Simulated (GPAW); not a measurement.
Here is a GPAW 26.7.0 calculation.

The input run.py:

```python
from ase import Atoms
from ase.dft.bandgap import bandgap
from ase.io import write
from ase.units import GPa
from gpaw import GPAW, PW, setup_paths

setup_paths.insert(0, '.')

atoms = Atoms(['Fe', 'Fe', 'Na', 'O', 'O', 'O'],
              cell=[[3.047, 0.0, 0.0],
                    [-1.5235, 2.6387794053, 0.0],
                    [0.0, 0.0, 7.778]],
              scaled_positions=[[0.6666666667, 0.3333333333, 0.8353],
                                [0.3333333333, 0.6666666667, 0.1647],
                                [0.0, 0.0, 0.5],
                                [0.0, 0.0, 0.0],
                                [0.6666666667, 0.3333333333, 0.335],
                                [0.3333333333, 0.6666666667, 0.665]],
              pbc=True)
atoms.set_initial_magnetic_moments([3.0, 3.0, 0.0, 0.0, 0.0, 0.0])

calc = GPAW(mode=PW(800),
            xc='PBEsol',
            kpts={'size': (10, 10, 4), 'gamma': True},
            occupations={'name': 'fermi-dirac', 'width': 0.05},
            nbands=39,
            convergence={'density': 1e-05, 'energy': 1e-05},
            maxiter=150,
            txt='gpaw.txt')
atoms.calc = calc
energy = atoms.get_potential_energy()
forces = atoms.get_forces()
stress = atoms.get_stress()
calc.write('gs.gpw')
write('result.traj', atoms)
print(f'Energy: {energy:.6f} eV')
print('Forces (eV/A):')
print(forces.round(4))
print('Stress (GPa):', (stress / GPa).round(3))
print('Moments:', calc.get_magnetic_moments().round(3))
print('Fermi level:', round(calc.get_fermi_level(), 4), 'eV')
print(f'Gap: {bandgap(calc)[0]:.4f} eV, direct: {bandgap(calc, direct=True)[0]:.4f} eV')
```

Potentials or basis: PAW data sets generated in the run's folder for this functional, pw.

Run with:

```sh
$ gpaw-setup -f PBEsol Fe Na O
$ OMP_NUM_THREADS=1 python run.py
```

Question: Predict the site moments.

Answer: Fe +3.72; Na +0.02; O +0.25, +0.29 μB.

Question: Predict the band gap on the k mesh.

Answer: None (metal or under the smearing width).

Question: What does it give for the largest force?

Answer: 3.749 eV/Å.

Forces on the atoms (eV/Å):
```
Fe   0.000  0.000 -1.829
Fe   0.000  0.000  1.829
Na   0.000  0.000  0.000
O    0.000  0.000  0.000
O    0.000  0.000 -3.749
O    0.000  0.000  3.749
```

Caveat: semilocal functionals often make such compounds metallic where correlation or magnetic order opens a gap, which also shifts bond lengths; only a ferromagnetic start was run, and an antiferromagnetic order may lie lower in energy; forces of over 1 eV/Å show positions far from the minimum, so gaps and moduli don't describe the material at rest. With open d or f shells a metallic result of PBEsol can be an artefact of self-interaction; +U or a hybrid may open a gap.

Cost: the PBEsol single point behind this (6 atoms in its input) needed 4.5 min of wall time on one thread of Arm Neoverse V2. The host was shared with other jobs.
